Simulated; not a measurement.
# C2H7SSi radical: a spread of methods and bases

Aim: run C2H7SSi radical under a spread of inputs, and see what each costs and gives.

Method: the settings change from run to run; program: unnamed code, Gaussian basis.

## 1. The relaxed structure

An earlier PBE0-D4 in a triple-zeta def2 set relaxation fixed the geometry.

11 atoms, charge 0, spin multiplicity 2.

Atoms are counted from 1 here; the program's logs count them from 0.

Bond lengths: C1–Si2 1.866 Å, C1–H5 1.092 Å, C1–H6 1.094 Å, C1–H7 1.092 Å, Si2–C3 1.874 Å, Si2–S4 2.135 Å, Si2–H8 1.490 Å, C3–H9 1.092 Å, C3–H10 1.094 Å, C3–H11 1.091 Å. Angles: Si2–C1–H5 110.7°, Si2–C1–H6 110.4°, Si2–C1–H7 111.0°, H5–C1–H6 108.6°, H5–C1–H7 108.1°, H6–C1–H7 108.0°, C1–Si2–C3 111.8°, C1–Si2–S4 112.0°, C1–Si2–H8 109.3°, C3–Si2–S4 105.2°, C3–Si2–H8 109.9°, S4–Si2–H8 108.6°, Si2–C3–H9 111.0°, Si2–C3–H10 108.9°, Si2–C3–H11 111.3°, H9–C3–H10 108.3°, H9–C3–H11 108.7°, H10–C3–H11 108.4°.

## 2. B2GP-PLYP/cc-pVDZ

Set apart from the defaults: the search for lower states set to off.

in.yaml reads:

```yaml
crystal:
  periodic: [false, false, false]
  atoms:
    - {symbol: C, position_ang: [-0.951802, 1.263667, -0.160285]}
    - {symbol: Si, position_ang: [-0.427032, -0.526801, -0.140456]}
    - {symbol: C, position_ang: [1.343239, -0.725182, 0.441077]}
    - {symbol: S, position_ang: [-0.476064, -1.397669, -2.088850]}
    - {symbol: H, position_ang: [-0.287448, 1.854273, -0.795095]}
    - {symbol: H, position_ang: [-0.926900, 1.678761, 0.851686]}
    - {symbol: H, position_ang: [-1.969213, 1.368761, -0.543143]}
    - {symbol: H, position_ang: [-1.342262, -1.297617, 0.747674]}
    - {symbol: H, position_ang: [2.033790, -0.193795, -0.216904]}
    - {symbol: H, position_ang: [1.435249, -0.305332, 1.447025]}
    - {symbol: H, position_ang: [1.633841, -1.776066, 0.477670]}
basis:
  gaussian: {orbitals: cc-pVDZ}
magnetization: {spin_polarized: true, initial_magnetization: 1}
hamiltonian: {xc: {name: B2GP-PLYP}}
scf: {lower_state_search: off}
output: {forces: true}
```

Launch:

```sh
$ dft run in.yaml --threads 4 --pin off --events-out ev --progress --plain --max-ram 10444MiB
```

The program printed, shortened:

```text
Functional definition: B2GP-PLYP
  name "B2GP-PLYP"
  cite "Karton, Tarnopolsky, Lamère, Schatz & Martin, J. Phys. Chem. A 112, 12868 (2008) doi:10.1021/jp801805p"
  cite "Becke, Phys. Rev. A 38, 3098 (1988) doi:10.1103/PhysRevA.38.3098"
  cite "Lee, Yang & Parr, Phys. Rev. B 37, 785 (1988) doi:10.1103/PhysRevB.37.785"
[...]
939 factors; integrals over basis functions are off by at most 9.6e-4 eV
[...]
mean field -20882.73649455 eV, -767.4264113476 hartree, gradient 1.4e-6 eV, S^2 0.755290; 0 other end points of the search recorded, 0 dependent functions left out
12 core orbitals not correlated: weight in the atoms' cores, before any rotation towards them, 1.000 or more for the frozen orbitals, at most 0.000 for the correlated occupied ones
reference -20882.73661791 eV, -767.4264158810 hartree; 13, 12 occupied and 74, 75 virtual orbitals, 939 factors
second order -15.67576275 eV of doubles, -0.00000000 eV of singles
[...]
Total energy: -20888.37989250 eV, -767.6338023970 hartree
Atom 0 at    -0.951802     1.263667    -0.160285 Å, force    -0.007473     0.053610     0.000179 eV/Å
Atom 1 at    -0.427032    -0.526801    -0.140456 Å, force    -0.139252    -0.081218     0.344731 eV/Å
Atom 2 at     1.343239    -0.725182     0.441077 Å, force    -0.002246     0.022886     0.030446 eV/Å
Atom 3 at    -0.476064    -1.397669    -2.088850 Å, force    -0.021868    -0.210813    -0.508900 eV/Å
Atom 4 at    -0.287448     1.854273    -0.795095 Å, force     0.155850     0.141357    -0.147934 eV/Å
Atom 5 at    -0.926900     1.678761     0.851686 Å, force     0.002934     0.098587     0.231062 eV/Å
Atom 6 at    -1.969213     1.368761    -0.543143 Å, force    -0.247216     0.031533    -0.089081 eV/Å
Atom 7 at    -1.342262    -1.297617     0.747674 Å, force    -0.032379    -0.016739     0.047068 eV/Å
Atom 8 at     2.033790    -0.193795    -0.216904 Å, force     0.170293     0.129661    -0.153309 eV/Å
Atom 9 at     1.435249    -0.305332     1.447025 Å, force     0.046348     0.088822     0.231755 eV/Å
Atom 10 at     1.633841    -1.776066     0.477670 Å, force     0.075008    -0.257688     0.013983 eV/Å
Dipole moment:     0.109951     0.246249     0.295593 e Å
Checks for a lower state left out: starts, cluster_reference, orbital_swaps, neighbouring_geometries, increment
```

Run time: 7 s. Hardware: 4 threads of Arm Neoverse V2, shared host; peak memory 0.34 GiB.

Largest force 0.551 eV/Å, dipole 1.92 D, ⟨S²⟩ 0.755.

## 3. PBE0/def2-SVPD

Options: multiplicity 4, restricted open-shell orbitals, relativity set to scalar, high accuracy.

in.yaml, as its differences from that of step 2:

```diff
@@ -15,6 +15,5 @@
 basis:
-  gaussian: {orbitals: cc-pVDZ}
-magnetization: {spin_polarized: true, initial_magnetization: 1}
-hamiltonian: {xc: {name: B2GP-PLYP}}
-scf: {lower_state_search: off}
-output: {forces: true}
+  gaussian: {orbitals: def2-SVPD}
+magnetization: {spin_polarized: false, initial_magnetization: 3}
+hamiltonian: {xc: {name: PBE0}, pseudopotentials: {relativity: scalar}}
+accuracy: high
```

Same command.

The program printed, shortened:

```text
Functional definition: PBE0
  name "PBE0"
  cite "Adamo & Barone, J. Chem. Phys. 110, 6158 (1999) doi:10.1063/1.478522"
  cite "Perdew, Burke & Ernzerhof, Phys. Rev. Lett. 77, 3865 (1996) doi:10.1103/PhysRevLett.77.3865"
  parent pbe
[...]
2891 factors; integrals over basis functions are off by at most 3.8e-9 eV
[...]
mean field -20920.19262033 eV, -768.8028985812 hartree, gradient 9.3e-8 eV, S^2 3.750000; 8 other end points of the search recorded, 0 dependent functions left out
reference -20920.19262432 eV, -768.8028987280 hartree; 26, 23 occupied and 121, 124 virtual orbitals, 2891 factors
Total energy: -20920.19262432 eV, -768.8028987280 hartree
Relativity: scalar
```

Wall time 17 s (4 threads of Arm Neoverse V2, shared host); peak memory 0.87 GiB.

## 4. revPBE/cc-pVDZ

This run has charge +1, multiplicity 1, a grid of angular degree 47, relativity set to scalar.

in.yaml, as its differences from that of step 3:

```diff
@@ -15,5 +15,4 @@
 basis:
-  gaussian: {orbitals: def2-SVPD}
-magnetization: {spin_polarized: false, initial_magnetization: 3}
-hamiltonian: {xc: {name: PBE0}, pseudopotentials: {relativity: scalar}}
-accuracy: high
+  gaussian: {orbitals: cc-pVDZ, final_grid: {core_spheres: 20, valence_spheres: 16, degree: 47}}
+total_charge: 1
+hamiltonian: {xc: {name: revPBE}, pseudopotentials: {relativity: scalar}}
```

Launched as before.

The program printed:

```text
Functional definition: revPBE
  name "revPBE"
  cite "Zhang & Yang, Phys. Rev. Lett. 80, 890 (1998) doi:10.1103/PhysRevLett.80.890"
  cite "Perdew, Burke & Ernzerhof, Phys. Rev. Lett. 77, 3865 (1996) doi:10.1103/PhysRevLett.77.3865"
  parameter kappa = 1.245
  parameter beta = 0.06672455060314922
  exchange = pbe_x(kappa = kappa, mu = beta*pi^2/3)
  correlation = pbe_c(beta = beta)
1255 factors; their error is unknown
mean field evaluation 1: about -20907.6499 eV, gradient 8.9e1 eV
mean field evaluation 2: about -20842.1682 eV, gradient 1.5e2 eV
mean field evaluation 4: about -20913.5630 eV, gradient 5.3e1 eV
mean field evaluation 8: about -20928.4698 eV, gradient 1.0e1 eV
mean field evaluation 16: about -20928.8706 eV, gradient 7.0e-2 eV
mean field evaluation 32: about -20928.4080 eV, gradient 8.0e0 eV
mean field -20928.83570966 eV, -769.1205262556 hartree, gradient 7.3e-6 eV, S^2 0.000000; 5 other end points of the search recorded, 0 dependent functions left out
reference -20928.83575309 eV, -769.1205278515 hartree; 24, 24 occupied and 75, 75 virtual orbitals, 1255 factors
Total energy: -20928.83575309 eV, -769.1205278515 hartree
Relativity: scalar
```

It took 2.6 s on 4 threads of Arm Neoverse V2, shared host.

## 5. MP2/cc-pVTZ-DK

Options: charge +1, multiplicity 1, unrestricted orbitals, a grid of angular degree 11, finite nuclei.

in.yaml, as its differences from that of step 4:

```diff
@@ -15,4 +15,6 @@
 basis:
-  gaussian: {orbitals: cc-pVDZ, final_grid: {core_spheres: 20, valence_spheres: 16, degree: 47}}
+  gaussian: {orbitals: cc-pVTZ-DK, final_grid: {core_spheres: 5, valence_spheres: 4, degree: 11}, nuclear_model: gaussian}
 total_charge: 1
-hamiltonian: {xc: {name: revPBE}, pseudopotentials: {relativity: scalar}}
+magnetization: {spin_polarized: true, initial_magnetization: 0}
+hamiltonian: {xc: {name: HF}}
+correlation: {method: mp2}
```

The command is unchanged.

The program printed, shortened:

```text
Functional definition: HF
  name "HF"
  cite "Fock, Z. Phys. 61, 126 (1930) doi:10.1007/BF01340294"
  parent pbe
[...]
1258 factors; integrals over basis functions are off by at most 1.2e-3 eV
[...]
mean field -20891.61892574 eV, -767.7528346731 hartree, gradient 4.3e-9 eV, S^2 1.031098; 7 other end points of the search recorded, 0 dependent functions left out
12 core orbitals not correlated: weight in the atoms' cores, before any rotation towards them, 1.000 or more for the frozen orbitals, at most 0.000 for the correlated occupied ones
reference -20891.61892574 eV, -767.7528346731 hartree; 12, 12 occupied and 202, 202 virtual orbitals, 1258 factors
second order -15.96393939 eV of doubles, -0.00000000 eV of singles
Total energy: -20907.58286514 eV, -768.3394986252 hartree
Relativity: scalar
```

Wall time 31 s (4 threads of Arm Neoverse V2, shared host); peak memory 0.59 GiB.

⟨S²⟩ 1.031. The spin excess of 1.03 shows a contaminated determinant.

## 6. r2SCAN0/aug-pcseg-2

in.yaml, as its differences from that of step 5:

```diff
@@ -15,6 +15,5 @@
 basis:
-  gaussian: {orbitals: cc-pVTZ-DK, final_grid: {core_spheres: 5, valence_spheres: 4, degree: 11}, nuclear_model: gaussian}
-total_charge: 1
-magnetization: {spin_polarized: true, initial_magnetization: 0}
-hamiltonian: {xc: {name: HF}}
-correlation: {method: mp2}
+  gaussian: {orbitals: aug-pcseg-2}
+magnetization: {spin_polarized: true, initial_magnetization: 1}
+hamiltonian: {xc: {name: r2SCAN0}}
+output: {forces: true}
```

Launched as before.

The program printed, shortened:

```text
Functional definition: r2SCAN0
  name "r2SCAN0"
  cite "Bursch, Neugebauer, Ehlert & Grimme, J. Chem. Phys. 156, 134105 (2022) doi:10.1063/5.0086040"
  cite "Furness, Kaplan, Ning, Perdew & Sun, J. Phys. Chem. Lett. 11, 8208 (2020) doi:10.1021/acs.jpclett.0c02405"
  cite "Furness, Kaplan, Ning, Perdew & Sun, J. Phys. Chem. Lett. 11, 9248 (2020) doi:10.1021/acs.jpclett.0c03077"
  parent r2scan
[...]
1512 factors; their error is unknown
[...]
mean field -20900.11631664 eV, -768.0651080287 hartree, gradient 5.4e-6 eV, S^2 0.757988; 2 other end points of the search recorded, 0 dependent functions left out
[...]
reference -20900.11634090 eV, -768.0651089204 hartree; 25, 24 occupied and 328, 329 virtual orbitals, 1512 factors
Total energy: -20900.11634090 eV, -768.0651089204 hartree
Atom 0 at    -0.951802     1.263667    -0.160285 Å, force    -0.019998     0.051016    -0.001147 eV/Å
Atom 1 at    -0.427032    -0.526801    -0.140456 Å, force     0.026047     0.024827     0.109821 eV/Å
Atom 2 at     1.343239    -0.725182     0.441077 Å, force     0.029120     0.001528     0.020254 eV/Å
Atom 3 at    -0.476064    -1.397669    -2.088850 Å, force    -0.004389     0.010245     0.020867 eV/Å
Atom 4 at    -0.287448     1.854273    -0.795095 Å, force    -0.118610    -0.098196     0.113249 eV/Å
Atom 5 at    -0.926900     1.678761     0.851686 Å, force    -0.005795    -0.069390    -0.180529 eV/Å
Atom 6 at    -1.969213     1.368761    -0.543143 Å, force     0.178680    -0.009360     0.066949 eV/Å
Atom 7 at    -1.342262    -1.297617     0.747674 Å, force     0.077896     0.070703    -0.086669 eV/Å
Atom 8 at     2.033790    -0.193795    -0.216904 Å, force    -0.115106    -0.093691     0.118528 eV/Å
Atom 9 at     1.435249    -0.305332     1.447025 Å, force    -0.003482    -0.075352    -0.177790 eV/Å
Atom 10 at     1.633841    -1.776066     0.477670 Å, force    -0.044363     0.187670    -0.003533 eV/Å
Dipole moment:     0.112888     0.244230     0.301062 e Å
```

Wall time 79 s (4 threads of Arm Neoverse V2, shared host); peak memory 2.2 GiB.

Largest force 0.193 eV/Å, dipole 1.94 D, ⟨S²⟩ 0.758.

(Part 1 of 2 ends here.)
